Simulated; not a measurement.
Program: an electronic-structure code.

input.yaml

```yaml
accuracy: low
crystal:
  lattice:
    - [0.0, 5.717021, 5.717021]
    - [5.717021, 0.0, 5.717021]
    - [5.717021, 5.717021, 0.0]
  atoms:
    - { symbol: K, position: [0.21623093, 0.24062489, 0.24755431] }
    - { symbol: K, position: [0.65850363, 0.80676044, 0.77695778] }
    - { symbol: Lu, position: [0.75211178, 0.27201076, 0.25730729] }
    - { symbol: Lu, position: [0.19259818, 0.73632966, 0.80840365] }
    - { symbol: Lu, position: [0.22100209, 0.74722474, 0.2831874] }
    - { symbol: Lu, position: [0.73221731, 0.25221048, 0.78142959] }
    - { symbol: Lu, position: [0.20491511, 0.24241451, 0.79515043] }
    - { symbol: Lu, position: [0.75010564, 0.7398782, 0.28610265] }
    - { symbol: F, position: [0.8595521, 0.47318311, 0.50667711] }
    - { symbol: F, position: [0.16382611, 0.50262779, 0.50682101] }
    - { symbol: F, position: [0.47634412, 0.81081278, 0.27634122] }
    - { symbol: F, position: [0.47578578, 0.20723703, 0.84820044] }
    - { symbol: F, position: [0.50408686, 0.60966647, 0.70569134] }
    - { symbol: F, position: [0.21081715, 0.45331812, 0.87327332] }
    - { symbol: F, position: [0.46826917, 0.20770425, 0.48887393] }
    - { symbol: F, position: [0.80993031, 0.52037272, 0.18527161] }
    - { symbol: F, position: [0.46808191, 0.52041097, 0.14276666] }
    - { symbol: F, position: [0.15231003, 0.82507004, 0.52280973] }
    - { symbol: F, position: [0.85355333, 0.16248314, 0.49071046] }
    - { symbol: F, position: [0.07099286, 0.09683536, 0.14568633] }
    - { symbol: F, position: [0.84202793, 0.85269065, 0.94033069] }
    - { symbol: F, position: [0.07516189, 0.1538623, 0.67877343] }
    - { symbol: F, position: [0.13756689, 0.6415885, 0.12936984] }
    - { symbol: F, position: [0.86593867, 0.89271443, 0.35450633] }
    - { symbol: F, position: [0.89796183, 0.42115478, 0.88993902] }
    - { symbol: F, position: [0.69725201, 0.13469958, 0.09981224] }
    - { symbol: F, position: [0.31980911, 0.88466832, 0.93706722] }
total_charge: 1
basis:
  ecutwfc: 420.0
kpoints:
  mp_grid: { grid: [2, 2, 2] }
hamiltonian:
  xc: pbe
  dispersion: d3bj
scf:
  occupations: { method: fermi_dirac, width: 0.05 }
  lower_state_search: "off"
  max_iter: 72
md:
  timestep: 3.0
  n_steps: 25
  ensemble: nvt_langevin
  temperature: 1560.0
  initial_velocities: maxwell_boltzmann
  seed: 582376
  pressure: 1.0
```

Launched with:

```bash
$ dft run input.yaml --threads 4 --pin off --max-ram 10240MiB --backend cpu --events-out ev --progress --plain --runs-dir out
```

Task: Does this input run?

Result: The input was rejected before any iteration.

```
Error: invalid value for `md.pressure`: only applies to ensemble: npt_langevin — drop it or switch ensemble
```

The PBE-D3(BJ) dynamics run behind this (27 atoms in its input) lasted 0.02 s of wall time on 4 threads of Intel Xeon Platinum 8488C (Sapphire Rapids). The host was shared, so the time is rough. The program was a development build.
